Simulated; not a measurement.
# CuSn3: one candidate structure

Aim: relax CuSn3 from this start, structure listed in a database for this formula (P6_3/mmc, No. 194), and see where it ends.

Computed with an electronic-structure code (DFT r2SCAN, scalar-relativistic, plane waves, PAW, unless a step's input says otherwise).

### 1 The structure to begin with

The structure is hexagonal, space group P6_3/mmc (No. 194). The conventional cell has a = 6.623 Å, b = 6.623 Å, c = 5.005 Å, α = 90.00°, β = 90.00°, γ = 120.00°. Around Cu (site symmetry -6m2) lie 12 Sn at 3.11 to 3.31 Å. Around Sn (site symmetry mm2) lie 4 Cu at 3.11 to 3.31 Å and 8 Sn at 3.19 to 3.42 Å.

Structure file:

```
Cu Sn
1.0
     6.62288    0.00000    0.00000
    -3.31144    5.73559    0.00000
     0.00000    0.00000    5.00481
Cu Sn
2 6
Direct
  0.66667 0.33333 0.25000
  0.33333 0.66667 0.75000
  0.34468 0.17234 0.75000
  0.82766 0.17234 0.75000
  0.82766 0.65532 0.75000
  0.65532 0.82766 0.25000
  0.17234 0.82766 0.25000
  0.17234 0.34468 0.25000
```

### 2 A first look at the start

The input, input.yaml:

```yaml
crystal:
  lattice:
    - [6.6228840908, 0.0, 0.0]
    - [-3.3114420454, 5.7355858689, 0.0]
    - [0.0, 0.0, 5.004808]
  atoms:
    - { symbol: Cu, position: [0.66666667, 0.33333333, 0.25] }
    - { symbol: Cu, position: [0.33333333, 0.66666667, 0.75] }
    - { symbol: Sn, position: [0.344679, 0.1723395, 0.75] }
    - { symbol: Sn, position: [0.8276605, 0.1723395, 0.75] }
    - { symbol: Sn, position: [0.8276605, 0.655321, 0.75] }
    - { symbol: Sn, position: [0.655321, 0.8276605, 0.25] }
    - { symbol: Sn, position: [0.1723395, 0.8276605, 0.25] }
    - { symbol: Sn, position: [0.1723395, 0.344679, 0.25] }
basis:
  ecutwfc: 500
kpoints:
  mp_grid: { grid: [3, 3, 4] }
hamiltonian:
  xc: r2scan
scf:
  occupations: { method: gaussian, width: 0.1 }
  lower_state_search: "off"
output:
  forces: true
  stress: true
  eigenvalues: true
```

The run is started by

```console
dft run input.yaml --threads 1 --pin off --max-ram 2560MiB --backend cpu --events-out ev --progress --plain --runs-dir out
```

The program printed, cut to the lines that bear on the results:

```text
[...]
SCF converged after 9 iterations
Free energy (F): -49490.948202 eV
[...]
E sigma→0 (E₀):  -49490.940039 eV
Entropy (-TS):   -0.016325 eV (-2.041 meV/atom)
Fermi energy:    11.480127 eV
[...]
--- Forces (eV/Å), atoms counted from 1 ---
  atom   1  Cu    -0.00000000     0.00000000     0.00000000
  atom   2  Cu    -0.00000000    -0.00000000     0.00000000
  atom   3  Sn     0.25900980     0.14953938     0.00000000
  atom   4  Sn    -0.25900980     0.14953938     0.00000000
  atom   5  Sn     0.00000000    -0.29907876     0.00000000
  atom   6  Sn    -0.25900980    -0.14953938     0.00000000
  atom   7  Sn     0.25900980    -0.14953938     0.00000000
  atom   8  Sn     0.00000000     0.29907876     0.00000000
[...]
--- Stress (GPa, compression-positive) ---
       -2.764758      -0.000000       0.000000
        0.000000      -2.764758       0.000000
        0.000000       0.000000       4.186268
  P = ⅓ Tr σ = -0.4477 GPa (-4.477 kbar)
--- Band table (eV; the first three rows and the last of 9) ---
[...]
```

Wall time 11 s (1 thread of Intel Xeon 6975P-C (Granite Rapids), shared host); peak memory 0.95 GiB.

The probe gives pressure -0.4 GPa, largest force 0.30 eV/Å, gap on this mesh none (metal). The gap decides the next run's mesh: 6×6×8 points.

### 3 The relaxation

input.yaml: that of step 2 with these lines changed.

```diff
@@ -17,3 +17,3 @@
 kpoints:
-  mp_grid: { grid: [3, 3, 4] }
+  mp_grid: { grid: [6, 6, 8] }
 hamiltonian:
@@ -22,3 +22,2 @@
   occupations: { method: gaussian, width: 0.1 }
-  lower_state_search: "off"
 output:
@@ -27 +26,6 @@
   eigenvalues: true
+relax:
+  adjacent_minimum: "off"
+  f_tol: 0.01
+  max_steps: 80
+  cell: { stress_tol: 0.05 }
```

The run is started by

```console
dft run input.yaml --threads 1 --pin off --max-ram 2560MiB --backend cpu --events-out ev --progress --plain --runs-dir out
```

The program printed:

```text
Warning: RAYON_NUM_THREADS=1 ignored (pool sized by the plan → 1); use --threads N
Engine: dft, x86_64-unknown-linux-gnu
Pseudopotentials: kind: paw
Pseudopotential: Cu, paw, valence charge 19, recommended cutoff 500 eV (meta_gga), Cu.paw
Pseudopotential: Sn, paw, valence charge 14, recommended cutoff 500 eV (meta_gga), Sn.paw
Functional definition: r2SCAN
  parameter k0 = 0.174
  parameter k1 = 0.065
  parameter a1 = 4.9479
  exchange = r2scan_x(k0 = k0, k1 = k1, a1 = a1)
  correlation = r2scan_c
Crystal: 8 atoms, lattice volume = 190.113 Å³
Basis set: ecut = 500 eV, 4807 PW (Γ), exchange–correlation on 200×200×160 points (64 copies of the dense FFT grid, shifted against one another)
Bands: 74, of which v1, the nominal top of the filled ones, is band 61 counted from 1 (60 counted from 0)
Symmetry: 24 space group operations
Space group: P63/mmc (ITA 194), of the structure as read, at distance tolerance 5.8e-5 Å
k-points: 35 of 288
Non-local potential: Cu, projectors of the file, l = 0: 3, l = 1: 2, l = 2: 3, l = 3: 1
Non-local potential: Sn, projectors of the file, l = 0: 2, l = 1: 2, l = 2: 2, l = 3: 2
PAW form: soft (Blöchl's): semilocal exchange-correlation on the pseudo side does not see the compensation charge
PAW frozen core: Cu, regenerated for the run's functional (the file was generated under x = pbe(κ = 0.804, μ = 0.2195149727645171), c = pbe(β = 0.06672455060314922))
PAW frozen core: Sn, regenerated for the run's functional (the file was generated under x = pbe(κ = 0.804, μ = 0.2195149727645171), c = pbe(β = 0.06672455060314922))
PAW one-centre angular grid: Cu, 590 points (default); XC on 160 Gauss nodes
PAW one-centre angular grid: Sn, 590 points (default); XC on 249 of its mesh's 2787 points in the sphere
Initial density: superposition of atomic densities (neutral atoms: chi_scale 0, normalization atom), corrected by the library's trained network
Initial wavefunctions: pseudopotential atomic-orbital guess
Functional: x = r2scan, c = r2scan; τ floored in thin density (d = 2e-4 eV/Å³)
SCF iter   1: F=—  HF=-49491.156230 eV  |F-HF|=—  |Δ(HF+E_count)|=         —  Δρ=2.24e-2  dr2=5.84e-1  dr2_τ=3.63e-3  ethr=1.77e-3  ⟨swp⟩=6.3  Hψ=10262  notcnv=0  defer=51
preconditioner: auto → Kerker (q_TF=auto, 2.534 Å⁻¹)  [metal: Δε(μ)=0.068 eV  Ē_g=17.625 eV  σ=0.100 eV  W_gap=0.35  n_scr=58 (ndim 8)  ℏωp=27.7 eV  f_vac=0.000  D(μ)=5.49/eV (n_scr^D=44)]
SCF iter   2: F=—  HF=-49491.191770 eV  |F-HF|=—  |Δ(HF+E_count)|=   3.55e-2  Δρ=1.61e-2  dr2=2.99e-1  dr2_τ=3.96e-3  ethr=4.78e-4  ⟨swp⟩=2.0  Hψ=5415  notcnv=0  defer=184
SCF iter   3: F=—  HF=-49491.115067 eV  |F-HF|=—  |Δ(HF+E_count)|=   7.67e-2  Δρ=5.65e-3  dr2=4.20e-2  dr2_τ=3.77e-4  ethr=2.45e-4  ⟨swp⟩=2.0  Hψ=4778  notcnv=0  defer=184
SCF iter   4: F=—  HF=-49491.111039 eV  |F-HF|=—  |Δ(HF+E_count)|=   4.03e-3  Δρ=1.05e-3  dr2=2.45e-3  dr2_τ=1.32e-5  ethr=3.45e-5  ⟨swp⟩=2.0  Hψ=3342  notcnv=0  defer=184
SCF iter   5: F=—  HF=-49491.112087 eV  |F-HF|=—  |Δ(HF+E_count)|=   1.05e-3  Δρ=1.03e-3  dr2=1.96e-3  dr2_τ=7.56e-6  ethr=2.01e-6  ⟨swp⟩=2.0  Hψ=2951  notcnv=0  defer=184
SCF iter   6: F=—  HF=-49491.112178 eV  |F-HF|=—  |Δ(HF+E_count)|=   9.13e-5  Δρ=2.54e-4  dr2=9.88e-5  dr2_τ=6.27e-7  ethr=1.60e-6  ⟨swp⟩=2.0  Hψ=2992  notcnv=0  defer=184
SCF iter   7: F=—  HF=-49491.112170 eV  |F-HF|=—  |Δ(HF+E_count)|=   7.98e-6  Δρ=4.77e-5  dr2=6.97e-6  dr2_τ=5.87e-8  ethr=8.10e-8  ⟨swp⟩=2.0  Hψ=3219  notcnv=0  defer=184
SCF iter   8: F=—  HF=-49491.112174 eV  |F-HF|=—  |Δ(HF+E_count)|=   3.35e-6  Δρ=1.62e-5  dr2=5.78e-7  dr2_τ=9.02e-9  ethr=5.71e-9  ⟨swp⟩=3.0  Hψ=4392  notcnv=0  defer=184
SCF iter   9: F=-49491.112174 eV  HF=-49491.112174 eV  |F-HF|=5.72e-8  |Δ(HF+E_count)|=   2.58e-7  Δρ=5.87e-6  dr2=8.20e-8  dr2_τ=1.28e-9  ethr=8.20e-11  ⟨swp⟩=11.0  Hψ=12215  notcnv=0
SCF 1 converged in 9 iterations: F = -49491.112174 eV  dr2 = 8.20e-8
relax step   1: F+E_penalty+E_count = -49491.11217412 eV  Δ(F+E_penalty+E_count) = +0.000e0 eV  max|allowed force component| = 2.779e-1 eV/Å  Δτ_max = 0.0000 Å  P = -1.337 GPa  Ω = 190.113 Å³  (9 SCF iters, dr2 threshold 1.00e-7 eV, accepted)
[... from here on, the SCF cycles and remarks between the steps are left out ...]
relax step   2: F+E_penalty+E_count = -49491.16895755 eV  Δ(F+E_penalty+E_count) = -5.678e-2 eV  max|allowed force component| = 9.937e-2 eV/Å  Δτ_max = 0.0568 Å  P = +0.726 GPa  Ω = 184.301 Å³  energy of the carried Pulay correction = +8.955e-4 eV  (10 SCF iters, dr2 threshold 8.00e-7 eV, accepted)
relax step   3: F+E_penalty+E_count = -49491.20419394 eV  Δ(F+E_penalty+E_count) = -3.524e-2 eV  max|allowed force component| = 7.439e-3 eV/Å  Δτ_max = 0.0023 Å  P = +0.267 GPa  Ω = 185.915 Å³  energy of the carried Pulay correction = +6.440e-4 eV  (8 SCF iters, dr2 threshold 8.00e-7 eV, accepted)
relax step   4: F+E_penalty+E_count = -49491.37330483 eV  Δ(F+E_penalty+E_count) = -1.691e-1 eV  max|allowed force component| = 2.180e-1 eV/Å  Δτ_max = 0.0233 Å  P = -0.157 GPa  Ω = 188.943 Å³  energy of the carried Pulay correction = +1.780e-4 eV  (10 SCF iters, dr2 threshold 8.00e-7 eV, accepted)
relax step   5: F+E_penalty+E_count = -49491.65231888 eV  Δ(F+E_penalty+E_count) = -2.790e-1 eV  max|allowed force component| = 1.824e-1 eV/Å  Δτ_max = 0.0441 Å  P = -0.025 GPa  Ω = 190.074 Å³  energy of the carried Pulay correction = +6.029e-6 eV  (10 SCF iters, dr2 threshold 8.00e-7 eV, accepted)
relax step   6: F+E_penalty+E_count = -49491.86964439 eV  Δ(F+E_penalty+E_count) = -2.173e-1 eV  max|allowed force component| = 6.812e-2 eV/Å  Δτ_max = 0.0469 Å  P = +1.084 GPa  Ω = 189.409 Å³  energy of the carried Pulay correction = +1.071e-4 eV  (10 SCF iters, dr2 threshold 8.00e-7 eV, accepted)
relax step   7: F+E_penalty+E_count = -49491.93840719 eV  Δ(F+E_penalty+E_count) = -6.876e-2 eV  max|allowed force component| = 2.373e-1 eV/Å  Δτ_max = 0.0256 Å  P = -0.911 GPa  Ω = 196.514 Å³  energy of the carried Pulay correction = -9.550e-4 eV  (10 SCF iters, dr2 threshold 8.00e-7 eV, accepted)
relax step   8: F+E_penalty+E_count = -49492.00054143 eV  Δ(F+E_penalty+E_count) = -6.213e-2 eV  max|allowed force component| = 1.478e-2 eV/Å  Δτ_max = 0.0402 Å  P = +0.288 GPa  Ω = 194.974 Å³  energy of the carried Pulay correction = -7.281e-4 eV  (8 SCF iters, dr2 threshold 8.00e-7 eV, accepted)
relax step   9: F+E_penalty+E_count = -49492.08081016 eV  Δ(F+E_penalty+E_count) = -8.027e-2 eV  max|allowed force component| = 3.625e-1 eV/Å  Δτ_max = 0.0379 Å  P = +1.887 GPa  Ω = 194.666 Å³  energy of the carried Pulay correction = -6.825e-4 eV  (9 SCF iters, dr2 threshold 8.00e-7 eV, accepted)
relax step  10: F+E_penalty+E_count = -49492.22594911 eV  Δ(F+E_penalty+E_count) = -1.451e-1 eV  max|allowed force component| = 3.155e-1 eV/Å  Δτ_max = 0.0092 Å  P = -0.236 GPa  Ω = 201.857 Å³  energy of the carried Pulay correction = -1.728e-3 eV  (8 SCF iters, dr2 threshold 8.00e-7 eV, accepted)
relax step  11: F+E_penalty+E_count = -49492.39637925 eV  Δ(F+E_penalty+E_count) = -1.704e-1 eV  max|allowed force component| = 1.204e-1 eV/Å  Δτ_max = 0.0612 Å  P = +1.099 GPa  Ω = 195.982 Å³  energy of the carried Pulay correction = -8.768e-4 eV  (8 SCF iters, dr2 threshold 8.00e-7 eV, accepted)
relax step  12: F+E_penalty+E_count = -49492.16019179 eV  Δ(F+E_penalty+E_count) = +2.362e-1 eV  max|allowed force component| = 4.549e-1 eV/Å  Δτ_max = 0.0592 Å  P = +3.368 GPa  Ω = 187.620 Å³  energy of the carried Pulay correction = +3.807e-4 eV  (8 SCF iters, dr2 threshold 8.00e-7 eV, rejected (line search))
relax step  13: F+E_penalty+E_count = -49492.41231769 eV  Δ(F+E_penalty+E_count) = -1.594e-2 eV  max|allowed force component| = 1.244e-1 eV/Å  Δτ_max = 0.0088 Å  P = -0.959 GPa  Ω = 201.376 Å³  energy of the carried Pulay correction = -1.660e-3 eV  (12 SCF iters, accepted)
relax step  14: F+E_penalty+E_count = -49492.43946652 eV  Δ(F+E_penalty+E_count) = -2.715e-2 eV  max|allowed force component| = 3.722e-2 eV/Å  Δτ_max = 0.0265 Å  P = +0.194 GPa  Ω = 197.631 Å³  energy of the carried Pulay correction = -1.118e-3 eV  (8 SCF iters, dr2 threshold 8.00e-7 eV, accepted)
relax step  15: F+E_penalty+E_count = -49492.44164490 eV  Δ(F+E_penalty+E_count) = -2.178e-3 eV  max|allowed force component| = 9.747e-3 eV/Å  Δτ_max = 0.0067 Å  P = +0.084 GPa  Ω = 197.898 Å³  energy of the carried Pulay correction = -1.157e-3 eV  (6 SCF iters, dr2 threshold 8.00e-7 eV, accepted)
relax step  16: F+E_penalty+E_count = -49492.44184738 eV  Δ(F+E_penalty+E_count) = -2.025e-4 eV  max|allowed force component| = 7.837e-4 eV/Å  Δτ_max = 0.0013 Å  P = -0.017 GPa  Ω = 198.214 Å³  energy of the carried Pulay correction = -1.203e-3 eV  (6 SCF iters, dr2 threshold 5.45e-8 eV, accepted)
relax step  17: F+E_penalty+E_count = -49492.51506474 eV  Δ(F+E_penalty+E_count) = -7.322e-2 eV  max|allowed force component| = 4.010e-3 eV/Å  Δτ_max = 0.0000 Å  P = +0.561 GPa  Ω = 198.214 Å³  stress off target by 8.56e-1 GPa  SCF on the basis re-selected at this cell (its energy is not comparable with the rows above)  (9 SCF iters)
relax step  18: F+E_penalty+E_count = -49492.52250417 eV  Δ(F+E_penalty+E_count) = -7.439e-3 eV  max|allowed force component| = 3.181e-3 eV/Å  Δτ_max = 0.0015 Å  P = +0.137 GPa  Ω = 200.039 Å³  energy of the carried Pulay correction = -2.029e-4 eV  (6 SCF iters, dr2 threshold 8.00e-7 eV, accepted)
relax step  19: F+E_penalty+E_count = -49492.52291458 eV  Δ(F+E_penalty+E_count) = -4.104e-4 eV  max|allowed force component| = 4.641e-4 eV/Å  Δτ_max = 0.0002 Å  P = -0.001 GPa  Ω = 200.613 Å³  energy of the carried Pulay correction = -2.690e-4 eV  (7 SCF iters, dr2 threshold 1.03e-7 eV, accepted)
relax step  20: F+E_penalty+E_count = -49492.52320760 eV  Δ(F+E_penalty+E_count) = -2.930e-4 eV  max|allowed force component| = 4.501e-4 eV/Å  Δτ_max = 0.0000 Å  P = -0.000 GPa  Ω = 200.613 Å³  stress off target by 2.58e-2 GPa  SCF on the basis re-selected at this cell (its energy is not comparable with the rows above)  (6 SCF iters)
basis re-selected at this cell: Δ(F+E_penalty+E_count) = -2.930e-4 eV, ΔP = +0.001 GPa vs the last step (what re-selecting the basis moved, of the pressure what is left beyond the Pulay correction that the steps carried, after the strain that the cell walked since its last selection, with what the two solves' SCF thresholds leave and, on support functions, any second-order correction that the steps lacked; it is no measure of the basis error at this ecutwfc). The dense FFT grid was sized anew with the basis: this SCF ran on 64×64×24 points, the steps before it on 64×64×25, so part of this shift can come from that change (see relax.cell in the input reference). This SCF's stress stands 2.58e-2 GPa from its target on what of the cell is left free (relax.cell.stress_tol is 5.00e-2 GPa) and its largest allowed force component is 4.50e-4 eV/Å (relax.f_tol is 1.00e-2 eV/Å): within both
SCF converged after 6 iterations
Free energy (F): -49492.523208 eV
Harris-Foulkes:  -49492.523208 eV  (|F-HF|=2.91e-11)
Internal energy: -49492.509497 eV  (E = F + TS)
E sigma→0 (E₀):  -49492.516353 eV
Entropy (-TS):   -0.013710 eV (-1.714 meV/atom)
Fermi energy:    10.361177 eV
--- Per-component energies (eV) ---
  E_band       = -1593.765781
  E_kinetic    = 1716.360550
  E_local      = -17552.074379  (includes V_loc(G=0)·N_el)
  E_nonlocal   = 597.927232
  E_hartree    = 8815.375241
  E_xc         = -2414.448670
  E_vxc        = -875.251953  (∫ρ·V_xc dr)
  E_paw        = -28313.773039  (= ΣΔE_a)
  E_vpaw       = -3169.831847  (= ΣTr[D̂ρ^β])
  E_aug_tail   = 0.000293  (compensation charges beyond the density's cutoff)
  E_vtau       = 58.353155  (kinetic-family band-sum trace: ∫τ·v_τ [+ j·A + Jᵃ·Aᵃ] dr)
  E_ewald      = -12345.686429
  E_core_change = 3.809703  (= ΣΔE_core)
  E_smearing   = -0.013710  (= −TS)
  E_closure    = -0.000000  (closes the sum)
  Σ components = -49492.523208   (vs F -49492.523208, Δ=0.00e0)
--- Forces (eV/Å), atoms counted from 1 ---
  atom   1  Cu     0.00000000     0.00000000     0.00000000
  atom   2  Cu     0.00000000    -0.00000000     0.00000000
  atom   3  Sn     0.00038978     0.00022504     0.00000000
  atom   4  Sn    -0.00038978     0.00022504     0.00000000
  atom   5  Sn     0.00000000    -0.00045008     0.00000000
  atom   6  Sn    -0.00038978    -0.00022504     0.00000000
  atom   7  Sn     0.00038978    -0.00022504     0.00000000
  atom   8  Sn     0.00000000     0.00045008     0.00000000
  max |Σ_I F_I| component: 4.61e-18 eV/Å
--- Stress (GPa, compression-positive) ---
        0.012668       0.000000       0.000000
        0.000000       0.012668       0.000000
        0.000000       0.000000      -0.025756
  P = ⅓ Tr σ = -0.0001 GPa (-0.001 kbar)
--- Band table (eV; the first three rows and the last of 35) ---
  k-point 0: bands = ["-106.4947", "-106.4947", "-62.3471", "-62.3471", "-62.3089", "-62.3089", "-62.3089", "-62.3089", "-11.9234", "-11.8949", "-11.8949", "-11.8509", "-11.8509", "-11.8320", "-11.8320", "-11.8240", "-11.8139", "-11.8139", "-11.8090", "-11.8090", "-11.8087", "-11.7818", "-11.7818", "-11.7728", "-11.7697", "-11.7697", "-11.7190", "-11.7190", "-11.7007", "-11.7007", "-11.6972", "-11.6708", "-11.6708", "-11.6693", "-11.6481", "-11.6481", "-11.6400", "-11.6161", "-0.9277", "0.9598", "0.9598", "2.0751", "2.4435", "2.4435", "4.6965", "6.7145", "6.7145", "6.7872", "6.9434", "7.0992", "7.0992", "7.1282", "7.1282", "7.1286", "7.1286", "8.0002", "8.9422", "8.9422", "10.4893", "10.4893", "11.2226", "11.2226", "11.4730", "13.2935", "13.5304", "14.0824", "14.0824", "15.6392", "15.6392", "16.4291", "17.0655", "17.4793", "17.4793", "17.7672"]
[... 3 lines left out ...]
--- Relaxed structure (18 steps of the walk, 17 accepted, 2 SCFs on fresh bases) ---
  F+E_penalty+E_count = -49492.52320760 eV   max|allowed force component| = 4.501e-4 eV/Å   (the final SCF, on the basis selected at the relaxed cell)
  cell:  # Å, volume = 200.6135 Å³
    - [8.398791063415661, 0.0, 0.0]
    - [-4.199395531707831, 7.2735664219956835, 0.0]
    - [0.0, 0.0, 3.2839451273211164]
  atoms:
    - { symbol: Cu, position: [0.6666666666666665, 0.33333333333333337, 0.24999999999999997] }
    - { symbol: Cu, position: [0.33333333333333337, 0.6666666666666666, 0.75] }
    - { symbol: Sn, position: [0.36905039218692764, 0.18452519609346382, 0.75] }
    - { symbol: Sn, position: [0.8154748039065364, 0.18452519609346382, 0.75] }
    - { symbol: Sn, position: [0.8154748039065364, 0.6309496078130725, 0.75] }
    - { symbol: Sn, position: [0.6309496078130726, 0.8154748039065367, 0.24999999999999997] }
    - { symbol: Sn, position: [0.18452519609346396, 0.8154748039065367, 0.24999999999999997] }
    - { symbol: Sn, position: [0.18452519609346377, 0.36905039218692753, 0.24999999999999997] }
```

Wall time 11 min (1 thread of Intel Xeon 6975P-C (Granite Rapids), shared host); peak memory 1.2 GiB.

Step by step:

| step | energy from step 1 (eV/cell) | largest force component (eV/Å) | pressure (GPa) | volume (Å³) |
| --- | --- | --- | --- | --- |
| 1 | 0.0000 | 0.2779 | -1.34 | 190.11 |
| 2 | -0.0568 | 0.0994 | 0.73 | 184.30 |
| 3 | -0.0920 | 0.0074 | 0.27 | 185.92 |
| 4 | -0.2611 | 0.2180 | -0.16 | 188.94 |
| 5 | -0.5401 | 0.1824 | -0.02 | 190.07 |
| 6 | -0.7575 | 0.0681 | 1.08 | 189.41 |
| 7 | -0.8262 | 0.2373 | -0.91 | 196.51 |
| 8 | -0.8884 | 0.0148 | 0.29 | 194.97 |
| 9 | -0.9686 | 0.3625 | 1.89 | 194.67 |
| 10 | -1.1138 | 0.3155 | -0.24 | 201.86 |
| 11 | -1.2842 | 0.1204 | 1.10 | 195.98 |
| 12 | -1.0480 | 0.4549 | 3.37 | 187.62 |
| 13 | -1.3001 | 0.1244 | -0.96 | 201.38 |
| 14 | -1.3273 | 0.0372 | 0.19 | 197.63 |
| 15 | -1.3295 | 0.0097 | 0.08 | 197.90 |
| 16 | -1.3297 | 0.0008 | -0.02 | 198.21 |
| 17 | -1.4029 | 0.0040 | 0.56 | 198.21 |
| 18 | -1.4103 | 0.0032 | 0.14 | 200.04 |
| 19 | -1.4107 | 0.0005 | 0.00 | 200.61 |
| 20 | -1.4110 | 0.0004 | 0.00 | 200.61 |

Step 1 is the start. Steps 17, 20 each repeat the geometry before them on a plane-wave basis chosen anew, so the energy can jump there without any move. Step 12 was tried and not accepted.

|  | before | after | change |
| --- | --- | --- | --- |
| a (Å) | 6.623 | 8.399 | +26.8 % |
| b (Å) | 6.623 | 8.399 | +26.8 % |
| c (Å) | 5.005 | 3.284 | -34.4 % |
| volume (Å³/atom) | 23.76 | 25.08 | +5.5 % |
| shortest distance (Å) | 3.110 | 2.717 | -12.6 % |
| space group (0.01 Å) | P6_3/mmc | P6_3/mmc | same |

The run keeps the 24 symmetry operations of the start, so it could not have lowered the symmetry.

(Continued in part 2 of 2.)
